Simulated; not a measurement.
# Re4Au: from a guess to a relaxed structure

The task: take a trial cell of Re4Au to zero force and stress.

Computed with an electronic-structure code (DFT PBE, scalar-relativistic, plane waves, PAW, unless a step's input says otherwise).

## 1. The system as given

The structure is cubic, space group Im-3m (No. 229). The conventional cell has a = 5.613 Å, b = 5.613 Å, c = 5.613 Å, α = 90.00°, β = 90.00°, γ = 90.00°. Re (site symmetry -3m) is surrounded by 2 Au at 2.43 Å. Au (site symmetry m-3m) is surrounded by 8 Re at 2.43 Å.

Coordinates:

```xyz
5
Lattice="-2.8065 2.8065 2.8065 2.8065 -2.8065 2.8065 2.8065 2.8065 -2.8065" Properties=species:S:1:pos:R:3 pbc="T T T"
Re    1.4032    1.4032   -1.4032
Re   -1.4032    1.4032    1.4032
Re    1.4032   -1.4032    1.4032
Re    1.4032    1.4032    1.4032
Au    0.0000    0.0000    0.0000
```

Recipe of the guess: species swapped into a database cell of Hg4Pt (Im-3m, No. 229), with Re on the Hg sites and Au on the Pt sites. The dimensions are guesses.

## 2. A first look at the guess

Contents of input.yaml:

```yaml
crystal:
  lattice:
    - [-2.80645872, 2.80645872, 2.80645872]
    - [2.80645872, -2.80645872, 2.80645872]
    - [2.80645872, 2.80645872, -2.80645872]
  atoms:
    - { symbol: Re, position: [0.0, 0.0, 0.5] }
    - { symbol: Re, position: [0.5, 0.0, 0.0] }
    - { symbol: Re, position: [0.0, 0.5, 0.0] }
    - { symbol: Re, position: [0.5, 0.5, 0.5] }
    - { symbol: Au, position: [0.0, 0.0, 0.0] }
basis:
  ecutwfc: 420
kpoints:
  mp_grid: { grid: [4, 4, 4] }
hamiltonian:
  xc: pbe
scf:
  occupations: { method: gaussian, width: 0.1 }
  lower_state_search: "off"
output:
  forces: true
  stress: true
  eigenvalues: true
```

Run with:

```bash
$ dft run input.yaml --threads 1 --pin off --max-ram 2560MiB --backend cpu --events-out ev --progress --plain --runs-dir out
```

Standard output, shortened:

```text
[...]
SCF converged after 6 iterations
Free energy (F): -56609.663180 eV
[...]
E sigma→0 (E₀):  -56609.647407 eV
Entropy (-TS):   -0.031547 eV (-6.309 meV/atom)
Fermi energy:    19.843610 eV
[...]
--- Forces (eV/Å), atoms counted from 1 ---
  atom   1  Re     0.00000000     0.00000000    -0.00000000
  atom   2  Re     0.00000000     0.00000000     0.00000000
  atom   3  Re     0.00000000    -0.00000000     0.00000000
  atom   4  Re     0.00000000    -0.00000000     0.00000000
  atom   5  Au    -0.00000000     0.00000000    -0.00000000
[...]
--- Stress (GPa, compression-positive) ---
       25.500854      -0.000000      -0.000000
       -0.000000      25.500854       0.000000
        0.000000      -0.000000      25.500854
  P = ⅓ Tr σ = 25.5009 GPa (255.009 kbar)
--- Band table (eV; the first three rows and the last of 8) ---
[...]
```

It took 2 s on 1 thread of Intel Xeon Platinum 8259CL at 2.50GHz (Skylake/Cascade Lake), shared host; peak memory 0.39 GiB.

Read-out: pressure 25.5 GPa, largest force 0.00 eV/Å, gap on this mesh none (metal). A guess like this is first relaxed loosely on the coarse mesh.

## 3. Coarse relaxation

input.yaml: that of step 2 with these lines changed.

```diff
@@ -24 +24,6 @@
   eigenvalues: true
+relax:
+  adjacent_minimum: "off"
+  f_tol: 0.04
+  max_steps: 70
+  cell: { stress_tol: 0.4 }
```

Run with:

```bash
$ dft run input.yaml --threads 1 --pin off --max-ram 2560MiB --backend cpu --events-out ev --progress --plain --runs-dir out
```

Standard output:

```text
Warning: RAYON_NUM_THREADS=1 ignored (pool sized by the plan → 1); use --threads N
Engine: dft, x86_64-unknown-linux-gnu
Pseudopotentials: kind: paw
Pseudopotential: Re, paw, valence charge 15, recommended cutoff 420 eV (normal), Re.paw
Pseudopotential: Au, paw, valence charge 19, recommended cutoff 420 eV (normal), Au.paw
Functional definition: PBE
  parameter kappa = 0.804
  parameter beta = 0.06672455060314922
  exchange = pbe_x(kappa = kappa, mu = beta*pi^2/3)
  correlation = pbe_c(beta = beta)
Crystal: 5 atoms, lattice volume = 88.417 Å³
Basis set: ecut = 420 eV, 1721 PW (Γ), exchange–correlation on 72×72×72 points (8 copies of the dense FFT grid, shifted against one another)
Bands: 48, of which v1, the nominal top of the filled ones, is band 40 counted from 1 (39 counted from 0)
Symmetry: 48 space group operations
Space group: Im-3m (ITA 229), of the structure as read, at distance tolerance 4.5e-5 Å
k-points: 8 of 64
Non-local potential: Re, projectors of the file, l = 0: 3, l = 1: 2, l = 2: 2, l = 3: 1
Non-local potential: Au, projectors of the file, l = 0: 3, l = 1: 2, l = 2: 2, l = 3: 1
PAW form: soft (Blöchl's): semilocal exchange-correlation on the pseudo side does not see the compensation charge
PAW one-centre angular grid: Re, 590 points (default); XC on 64 Gauss nodes
PAW one-centre angular grid: Au, 590 points (default); XC on 64 Gauss nodes
Initial density: superposition of atomic densities (neutral atoms: chi_scale 0, normalization atom), corrected by the library's trained network
Initial wavefunctions: pseudopotential atomic-orbital guess
Functional: x = pbe(κ = 0.804, μ = 0.2195149727645171), c = pbe(β = 0.06672455060314922)
SCF iter   1: F=—  HF=-56609.678368 eV  |F-HF|=—  |Δ(HF+E_count)|=         —  Δρ=1.17e-2  dr2=8.76e-2  ethr=1.77e-3  ⟨swp⟩=5.6  Hψ=1266  notcnv=0
preconditioner: auto → Kerker (q_TF=auto, 2.678 Å⁻¹)  [metal: Δε(μ)=0.017 eV  Ē_g=5.560 eV  σ=0.100 eV  W_gap=0.09  n_scr=18 (ndim 8)  ℏωp=24.7 eV  f_vac=0.000  D(μ)=6.45/eV (n_scr^D=78)]
SCF iter   2: F=—  HF=-56609.664835 eV  |F-HF|=—  |Δ(HF+E_count)|=   1.35e-2  Δρ=5.42e-3  dr2=1.69e-2  ethr=1.11e-4  ⟨swp⟩=2.0  Hψ=489  notcnv=0
preconditioner: auto → Resta (q_TF=auto, 2.678 Å⁻¹)  ε∞=20.8  [insulator: Δε(μ)=0.173 eV  Ē_g=5.546 eV  σ=0.100 eV  W_gap=0.51  n_scr=18 (ndim 8)  ℏωp=24.7 eV  f_vac=0.000  D(μ)=6.38/eV (n_scr^D=78)  ε∞_Penn≈20.8]
SCF iter   3: F=—  HF=-56609.662991 eV  |F-HF|=—  |Δ(HF+E_count)|=   1.84e-3  Δρ=9.53e-4  dr2=3.52e-4  ethr=2.14e-5  ⟨swp⟩=2.0  Hψ=507  notcnv=0
SCF iter   4: F=—  HF=-56609.663172 eV  |F-HF|=—  |Δ(HF+E_count)|=   1.82e-4  Δρ=1.42e-4  dr2=1.39e-5  ethr=4.45e-7  ⟨swp⟩=2.1  Hψ=682  notcnv=0
SCF iter   5: F=—  HF=-56609.663179 eV  |F-HF|=—  |Δ(HF+E_count)|=   7.27e-6  Δρ=3.65e-5  dr2=9.12e-7  ethr=1.76e-8  ⟨swp⟩=2.0  Hψ=505  notcnv=0
SCF iter   6: F=-56609.663180 eV  HF=-56609.663180 eV  |F-HF|=8.23e-9  |Δ(HF+E_count)|=   7.45e-7  Δρ=6.58e-6  dr2=3.04e-8  ethr=1.27e-10  ⟨swp⟩=7.6  Hψ=1680  notcnv=0
SCF 1 converged in 6 iterations: F = -56609.663180 eV  dr2 = 3.04e-8
relax step   1: F+E_penalty+E_count = -56609.66318012 eV  Δ(F+E_penalty+E_count) = +0.000e0 eV  max|allowed force component| = 1.788e-29 eV/Å  Δτ_max = 0.0000 Å  P = +25.501 GPa  Ω = 88.417 Å³  (6 SCF iters, dr2 threshold 1.00e-7 eV, accepted)
Crystal: 5 atoms, lattice volume = 101.989 Å³
Basis set: ecut = 420 eV, 1985 PW (Γ), exchange–correlation on 72×72×72 points (8 copies of the dense FFT grid, shifted against one another)
Initial density: handed on by an earlier stage of this run
Initial wavefunctions: those handed on with the density
iter 1 solved again at ethr=9.84e-4 eV; its pass at ethr=3.10e-3 eV (dr2=7.78e-1 eV) is discarded
SCF iter   1: F=—  HF=-56610.365422 eV  |F-HF|=—  |Δ(HF+E_count)|=         —  Δρ=1.86e-2  dr2=7.83e-1  ethr=9.84e-4  ⟨swp⟩=1.0  Hψ=1773  notcnv=0
preconditioner: auto → Kerker (q_TF=auto, 2.615 Å⁻¹)  [metal: Δε(μ)=0.038 eV  Ē_g=4.872 eV  σ=0.100 eV  W_gap=0.21  n_scr=42 (ndim 8)  ℏωp=23.0 eV  f_vac=0.000  D(μ)=6.85/eV (n_scr^D=78)]
SCF iter   2: F=—  HF=-56610.238270 eV  |F-HF|=—  |Δ(HF+E_count)|=   1.27e-1  Δρ=9.79e-3  dr2=2.25e-1  ethr=9.84e-4  ⟨swp⟩=2.0  Hψ=555  notcnv=0
SCF iter   3: F=—  HF=-56610.186227 eV  |F-HF|=—  |Δ(HF+E_count)|=   5.20e-2  Δρ=2.18e-3  dr2=7.60e-3  ethr=2.84e-4  ⟨swp⟩=2.0  Hψ=577  notcnv=0  defer=3
SCF iter   4: F=—  HF=-56610.184297 eV  |F-HF|=—  |Δ(HF+E_count)|=   1.93e-3  Δρ=4.27e-4  dr2=2.88e-4  ethr=9.62e-6  ⟨swp⟩=2.0  Hψ=663  notcnv=0  defer=3
SCF iter   5: F=—  HF=-56610.184243 eV  |F-HF|=—  |Δ(HF+E_count)|=   5.38e-5  Δρ=1.18e-4  dr2=1.81e-5  ethr=3.64e-7  ⟨swp⟩=2.0  Hψ=498  notcnv=0  defer=3
SCF iter   6: F=—  HF=-56610.184241 eV  |F-HF|=—  |Δ(HF+E_count)|=   1.63e-6  Δρ=3.76e-5  dr2=2.04e-6  ethr=2.29e-8  ⟨swp⟩=2.0  Hψ=506  notcnv=0  defer=3
SCF iter   7: F=-56610.184241 eV  HF=-56610.184241 eV  |F-HF|=2.39e-8  |Δ(HF+E_count)|=   1.05e-7  Δρ=9.15e-6  dr2=1.08e-7  ethr=6.33e-10  ⟨swp⟩=7.6  Hψ=1407  notcnv=0
the search or the solves at the SCF's close seem to have found levels that the self-consistency loop had missed (the run counts 2). By its estimate they hold under 1e-12 electrons; where the run keeps them, the occupations were computed again with them
SCF 2 converged in 7 iterations: F = -56610.184241 eV  dr2 = 1.08e-7
relax step   2: F+E_penalty+E_count = -56610.18424108 eV  Δ(F+E_penalty+E_count) = -5.211e-1 eV  max|allowed force component| = 1.567e-29 eV/Å  Δτ_max = 0.0000 Å  P = -8.491 GPa  Ω = 101.989 Å³  energy of the carried Pulay correction = -9.768e-3 eV  (7 SCF iters, dr2 threshold 5.00e-7 eV, accepted)
Crystal: 5 atoms, lattice volume = 98.224 Å³
Basis set: ecut = 420 eV, 1961 PW (Γ), exchange–correlation on 72×72×72 points (8 copies of the dense FFT grid, shifted against one another)
iter 1 solved again at ethr=6.78e-5 eV; its pass at ethr=3.10e-3 eV (dr2=5.36e-2 eV) is discarded
SCF iter   1: F=—  HF=-56610.319623 eV  |F-HF|=—  |Δ(HF+E_count)|=         —  Δρ=5.06e-3  dr2=5.31e-2  ethr=6.78e-5  ⟨swp⟩=1.0  Hψ=1512  notcnv=0
preconditioner: auto → Kerker (q_TF=auto, 2.631 Å⁻¹)  [metal: Δε(μ)=0.010 eV  Ē_g=4.830 eV  σ=0.100 eV  W_gap=0.06  n_scr=18 (ndim 8)  ℏωp=23.4 eV  f_vac=0.000  D(μ)=6.83/eV (n_scr^D=78)]
SCF iter   2: F=—  HF=-56610.311687 eV  |F-HF|=—  |Δ(HF+E_count)|=   7.94e-3  Δρ=2.66e-3  dr2=1.58e-2  ethr=6.73e-5  ⟨swp⟩=1.6  Hψ=393  notcnv=0
SCF iter   3: F=—  HF=-56610.308358 eV  |F-HF|=—  |Δ(HF+E_count)|=   3.33e-3  Δρ=5.76e-4  dr2=5.31e-4  ethr=2.00e-5  ⟨swp⟩=2.0  Hψ=507  notcnv=0
SCF iter   4: F=—  HF=-56610.308221 eV  |F-HF|=—  |Δ(HF+E_count)|=   1.37e-4  Δρ=1.09e-4  dr2=2.05e-5  ethr=6.72e-7  ⟨swp⟩=2.0  Hψ=677  notcnv=0
SCF iter   5: F=—  HF=-56610.308234 eV  |F-HF|=—  |Δ(HF+E_count)|=   1.29e-5  Δρ=2.94e-5  dr2=1.15e-6  ethr=2.59e-8  ⟨swp⟩=2.0  Hψ=703  notcnv=0
SCF iter   6: F=-56610.308233 eV  HF=-56610.308233 eV  |F-HF|=1.99e-9  |Δ(HF+E_count)|=   1.45e-7  Δρ=7.90e-6  dr2=7.02e-8  ethr=6.33e-10  ⟨swp⟩=5.1  Hψ=1390  notcnv=0
SCF 3 converged in 6 iterations: F = -56610.308233 eV  dr2 = 7.02e-8
relax step   3: F+E_penalty+E_count = -56610.30823335 eV  Δ(F+E_penalty+E_count) = -1.240e-1 eV  max|allowed force component| = 1.555e-29 eV/Å  Δτ_max = 0.0000 Å  P = -1.592 GPa  Ω = 98.224 Å³  energy of the carried Pulay correction = -7.199e-3 eV  (6 SCF iters, dr2 threshold 5.00e-7 eV, accepted)
Crystal: 5 atoms, lattice volume = 97.488 Å³
Basis set: ecut = 420 eV, 1865 PW (Γ), exchange–correlation on 72×72×72 points (8 copies of the dense FFT grid, shifted against one another)
iter 1 solved again at ethr=2.08e-6 eV; its pass at ethr=3.10e-3 eV (dr2=1.65e-3 eV) is discarded
SCF iter   1: F=—  HF=-56610.313027 eV  |F-HF|=—  |Δ(HF+E_count)|=         —  Δρ=1.01e-3  dr2=2.12e-3  ethr=2.08e-6  ⟨swp⟩=2.0  Hψ=1497  notcnv=0
preconditioner: auto → Kerker (q_TF=auto, 2.634 Å⁻¹)  [metal: Δε(μ)=0.039 eV  Ē_g=4.908 eV  σ=0.100 eV  W_gap=0.21  n_scr=18 (ndim 8)  ℏωp=23.5 eV  f_vac=0.000  D(μ)=6.80/eV (n_scr^D=78)]
SCF iter   2: F=—  HF=-56610.312708 eV  |F-HF|=—  |Δ(HF+E_count)|=   3.18e-4  Δρ=5.29e-4  dr2=6.20e-4  ethr=2.08e-6  ⟨swp⟩=1.9  Hψ=406  notcnv=0
SCF iter   3: F=—  HF=-56610.312563 eV  |F-HF|=—  |Δ(HF+E_count)|=   1.46e-4  Δρ=1.14e-4  dr2=2.30e-5  ethr=7.84e-7  ⟨swp⟩=2.0  Hψ=507  notcnv=0
SCF iter   4: F=—  HF=-56610.312560 eV  |F-HF|=—  |Δ(HF+E_count)|=   2.95e-6  Δρ=2.15e-5  dr2=7.38e-7  ethr=2.91e-8  ⟨swp⟩=2.0  Hψ=667  notcnv=0
iter 5 did not close the SCF: its close was put off for the readings that it lacked (scf_convergence_deferred on its scf_iter line)
SCF iter   5: F=-56610.312560 eV  HF=-56610.312560 eV  |F-HF|=1.20e-8  |Δ(HF+E_count)|=   1.38e-7  Δρ=5.44e-6  dr2=4.32e-8  ethr=9.34e-10  ⟨swp⟩=2.0  Hψ=526  notcnv=0
SCF iter   6: F=-56610.312560 eV  HF=-56610.312560 eV  |F-HF|=1.46e-11  |Δ(HF+E_count)|=   3.39e-9  Δρ=1.47e-6  dr2=2.67e-9  ethr=5.47e-11  ⟨swp⟩=1.9  Hψ=951  notcnv=0
SCF 4 converged in 6 iterations: F = -56610.312560 eV  dr2 = 2.67e-9
relax step   4: F+E_penalty+E_count = -56610.31255983 eV  Δ(F+E_penalty+E_count) = -4.326e-3 eV  max|allowed force component| = 1.922e-29 eV/Å  Δτ_max = 0.0000 Å  P = -0.058 GPa  Ω = 97.488 Å³  energy of the carried Pulay correction = -6.686e-3 eV  (6 SCF iters, dr2 threshold 5.00e-7 eV, accepted)
Initial wavefunctions: pseudopotential atomic-orbital guess (no wavefunctions were taken with the density)
iter 1 solved again at ethr=9.84e-8 eV; its pass at ethr=3.10e-3 eV (dr2=7.77e-5 eV) is discarded
SCF iter   1: F=—  HF=-56610.318596 eV  |F-HF|=—  |Δ(HF+E_count)|=         —  Δρ=4.49e-4  dr2=1.51e-5  ethr=9.84e-8  ⟨swp⟩=3.2  Hψ=2288  notcnv=0
preconditioner: auto → Kerker (q_TF=auto, 2.634 Å⁻¹)  [metal: Δε(μ)=0.042 eV  Ē_g=4.918 eV  σ=0.100 eV  W_gap=0.23  n_scr=18 (ndim 8)  ℏωp=23.5 eV  f_vac=0.000  D(μ)=6.80/eV (n_scr^D=78)]
SCF iter   2: F=—  HF=-56610.318982 eV  |F-HF|=—  |Δ(HF+E_count)|=   3.86e-4  Δρ=2.30e-4  dr2=3.88e-6  ethr=1.91e-8  ⟨swp⟩=2.0  Hψ=678  notcnv=0
SCF iter   3: F=—  HF=-56610.319151 eV  |F-HF|=—  |Δ(HF+E_count)|=   1.69e-4  Δρ=1.20e-5  dr2=2.48e-8  ethr=4.91e-9  ⟨swp⟩=2.6  Hψ=690  notcnv=0
SCF iter   4: F=—  HF=-56610.319151 eV  |F-HF|=—  |Δ(HF+E_count)|=   1.81e-7  Δρ=2.53e-6  dr2=3.54e-9  ethr=3.14e-11  ⟨swp⟩=2.0  Hψ=628  notcnv=0
iter 5 did not close the SCF: its close was put off for the readings that it lacked (scf_convergence_deferred on its scf_iter line)
SCF iter   5: F=-56610.319151 eV  HF=-56610.319151 eV  |F-HF|=1.02e-10  |Δ(HF+E_count)|=  1.31e-10  Δρ=4.63e-7  dr2=3.52e-10  ethr=4.49e-12  ⟨swp⟩=1.9  Hψ=542  notcnv=0
SCF iter   6: F=-56610.319151 eV  HF=-56610.319151 eV  |F-HF|=0.00e0  |Δ(HF+E_count)|=    0.00e0  Δρ=1.32e-7  dr2=1.88e-11  ethr=1.00e-12  ⟨swp⟩=2.0  Hψ=1099  notcnv=0
SCF 5 converged in 6 iterations: F = -56610.319151 eV  dr2 = 1.88e-11
relax step   5: F+E_penalty+E_count = -56610.31915132 eV  Δ(F+E_penalty+E_count) = -6.591e-3 eV  max|allowed force component| = 1.315e-29 eV/Å  Δτ_max = 0.0000 Å  P = -0.062 GPa  Ω = 97.488 Å³  stress off target by 6.21e-2 GPa  SCF on the basis re-selected at this cell (its energy is not comparable with the rows above)  (6 SCF iters)
basis re-selected at this cell: Δ(F+E_penalty+E_count) = -6.591e-3 eV, ΔP = -0.004 GPa vs the last step (what re-selecting the basis moved, of the pressure what is left beyond the Pulay correction that the steps carried, after the strain that the cell walked since its last selection, with what the two solves' SCF thresholds leave and, on support functions, any second-order correction that the steps lacked; it is no measure of the basis error at this ecutwfc). This SCF's stress stands 6.21e-2 GPa from its target on what of the cell is left free (relax.cell.stress_tol is 4.00e-1 GPa) and its largest allowed force component is 1.31e-29 eV/Å (relax.f_tol is 4.00e-2 eV/Å): within both
SCF converged after 6 iterations
Free energy (F): -56610.319151 eV
Harris-Foulkes:  -56610.319151 eV  (|F-HF|=0.00e0)
Internal energy: -56610.285139 eV  (E = F + TS)
E sigma→0 (E₀):  -56610.302145 eV
Entropy (-TS):   -0.034012 eV (-6.802 meV/atom)
Fermi energy:    17.534682 eV
--- Per-component energies (eV) ---
  E_band       = -977.307282
  E_kinetic    = 2747.902325
  E_local      = -7113.138659  (includes V_loc(G=0)·N_el)
  E_nonlocal   = 276.245250
  E_hartree    = 2760.704578
  E_xc         = -1831.881864
  E_vxc        = -1476.276591  (∫ρ·V_xc dr)
  E_paw        = -44342.573574  (= ΣΔE_a)
  E_vpaw       = -933.449971  (= ΣTr[D̂ρ^β])
  E_aug_tail   = 0.001151  (compensation charges beyond the density's cutoff)
  E_ewald      = -9107.544348
  E_smearing   = -0.034012  (= −TS)
  E_closure    = -0.000000  (closes the sum)
  Σ components = -56610.319151   (vs F -56610.319151, Δ=0.00e0)
--- Forces (eV/Å), atoms counted from 1 ---
  atom   1  Re     0.00000000     0.00000000     0.00000000
  atom   2  Re     0.00000000    -0.00000000    -0.00000000
  atom   3  Re     0.00000000    -0.00000000     0.00000000
  atom   4  Re     0.00000000     0.00000000     0.00000000
  atom   5  Au     0.00000000    -0.00000000     0.00000000
  max |Σ_I F_I| component: 8.15e-29 eV/Å
--- Stress (GPa, compression-positive) ---
       -0.062052       0.000000       0.000000
       -0.000000      -0.062052       0.000000
       -0.000000      -0.000000      -0.062052
  P = ⅓ Tr σ = -0.0621 GPa (-0.621 kbar)
--- Band table (eV; the first three rows and the last of 8) ---
  k-point 0: bands = ["-89.8884", "-62.6204", "-62.5825", "-62.5825", "-62.5825", "-41.3659", "-41.3659", "-41.3659", "-24.6919", "-24.6919", "-24.6919", "-24.5910", "-24.5910", "-24.5910", "-24.3359", "-24.2903", "-24.2903", "-24.2903", "-24.1947", "-24.1947", "7.9355", "9.3568", "9.3568", "9.3568", "9.9258", "9.9258", "12.2836", "13.8287", "13.8287", "15.2855", "15.2855", "15.2855", "16.1604", "16.1604", "17.6893", "17.6893", "17.6893", "18.8643", "18.8643", "18.8643", "19.0315", "19.0315", "19.0315", "20.3222", "20.3222", "20.3222", "20.7931", "20.7931"]
  k-point 1: bands = ["-89.8884", "-62.6150", "-62.5881", "-62.5826", "-62.5825", "-41.3659", "-41.3639", "-41.3620", "-24.6925", "-24.6755", "-24.6415", "-24.5646", "-24.5622", "-24.5331", "-24.3862", "-24.3437", "-24.3383", "-24.2805", "-24.2529", "-24.2166", "8.5495", "9.4965", "9.7425", "9.9927", "10.2356", "10.2609", "12.7545", "14.1685", "14.2154", "14.6895", "15.4238", "15.4950", "15.5728", "15.8671", "16.4566", "16.9393", "16.9720", "17.3539", "17.9164", "17.9901", "18.0479", "18.1757", "18.7291", "18.7677", "19.0130", "19.3368", "20.4119", "20.6076"]
  k-point 2: bands = ["-89.8884", "-62.6019", "-62.6014", "-62.5827", "-62.5825", "-41.3659", "-41.3619", "-41.3580", "-24.6966", "-24.6642", "-24.5241", "-24.5061", "-24.5001", "-24.4879", "-24.4316", "-24.4266", "-24.3959", "-24.3903", "-24.2536", "-24.2530", "8.9851", "9.6444", "10.5349", "10.7011", "10.9617", "11.6009", "12.0908", "13.9760", "14.2682", "14.3900", "14.6962", "15.0605", "15.6110", "15.8407", "15.9024", "16.3841", "16.4984", "16.5393", "17.1959", "17.2098", "17.3136", "17.6245", "17.8191", "17.9818", "18.3915", "18.4762", "20.3693", "21.0888"]
  k-point 7: bands = ["-89.8884", "-62.6019", "-62.6019", "-62.6019", "-62.5636", "-41.3579", "-41.3579", "-41.3579", "-24.8148", "-24.6340", "-24.6340", "-24.6319", "-24.6319", "-24.6319", "-24.3070", "-24.3070", "-24.3070", "-24.2253", "-24.2253", "-24.2253", "11.2120", "11.2120", "11.2441", "11.2441", "11.2441", "12.0525", "12.0525", "12.0525", "12.6599", "14.2086", "14.2086", "14.2086", "14.2325", "14.2325", "14.2325", "16.7403", "16.7403", "16.7403", "17.2855", "17.2855", "17.2855", "17.5176", "17.5176", "18.6303", "19.5895", "19.5895", "21.0297", "21.0297"]
--- Relaxed structure (4 steps of the walk, 4 accepted, 1 SCFs on fresh bases) ---
  F+E_penalty+E_count = -56610.31915132 eV   max|allowed force component| = 1.315e-29 eV/Å   (the final SCF, on the basis selected at the relaxed cell)
  cell:  # Å, volume = 97.4879 Å³
    - [-2.89932495051146, 2.89932495051146, 2.89932495051146]
    - [2.89932495051146, -2.89932495051146, 2.89932495051146]
    - [2.89932495051146, 2.89932495051146, -2.89932495051146]
  atoms:
    - { symbol: Re, position: [0.0, 0.0, 0.5] }
    - { symbol: Re, position: [0.5, 0.0, 0.0] }
    - { symbol: Re, position: [0.0, 0.5, 0.0] }
    - { symbol: Re, position: [0.5, 0.5, 0.5] }
    - { symbol: Au, position: [-4.574994412386783e-36, 6.791007330891429e-36, 6.219133029339156e-36] }
```

Run time: 11 s. Hardware: 1 thread of Intel Xeon Platinum 8259CL at 2.50GHz (Skylake/Cascade Lake), shared host; peak memory 0.41 GiB.

The steps of the relaxation:

| step | energy from step 1 (eV/cell) | largest force component (eV/Å) | pressure (GPa) | volume (Å³) |
| --- | --- | --- | --- | --- |
| 1 | 0.0000 | 0.0000 | 25.50 | 88.42 |
| 2 | -0.5211 | 0.0000 | -8.49 | 101.99 |
| 3 | -0.6451 | 0.0000 | -1.59 | 98.22 |
| 4 | -0.6494 | 0.0000 | -0.06 | 97.49 |
| 5 | -0.6560 | 0.0000 | -0.06 | 97.49 |

Step 1 is the start. Step 5 repeats the geometry before it on a plane-wave basis chosen anew for that cell, so its energy need not be comparable with the rows above.

Lengths and angles in the start's conventional setting:

|  | before | after | change |
| --- | --- | --- | --- |
| a (Å) | 5.613 | 5.799 | +3.3 % |
| b (Å) | 5.613 | 5.799 | +3.3 % |
| c (Å) | 5.613 | 5.799 | +3.3 % |
| volume (Å³/atom) | 17.68 | 19.50 | +10.3 % |
| shortest distance (Å) | 2.430 | 2.511 | +3.3 % |
| space group (0.01 Å) | Im-3m | Im-3m | same |

The run keeps the 48 symmetry operations of the start, so it could not have lowered the symmetry.

[end of part 1 of 2]
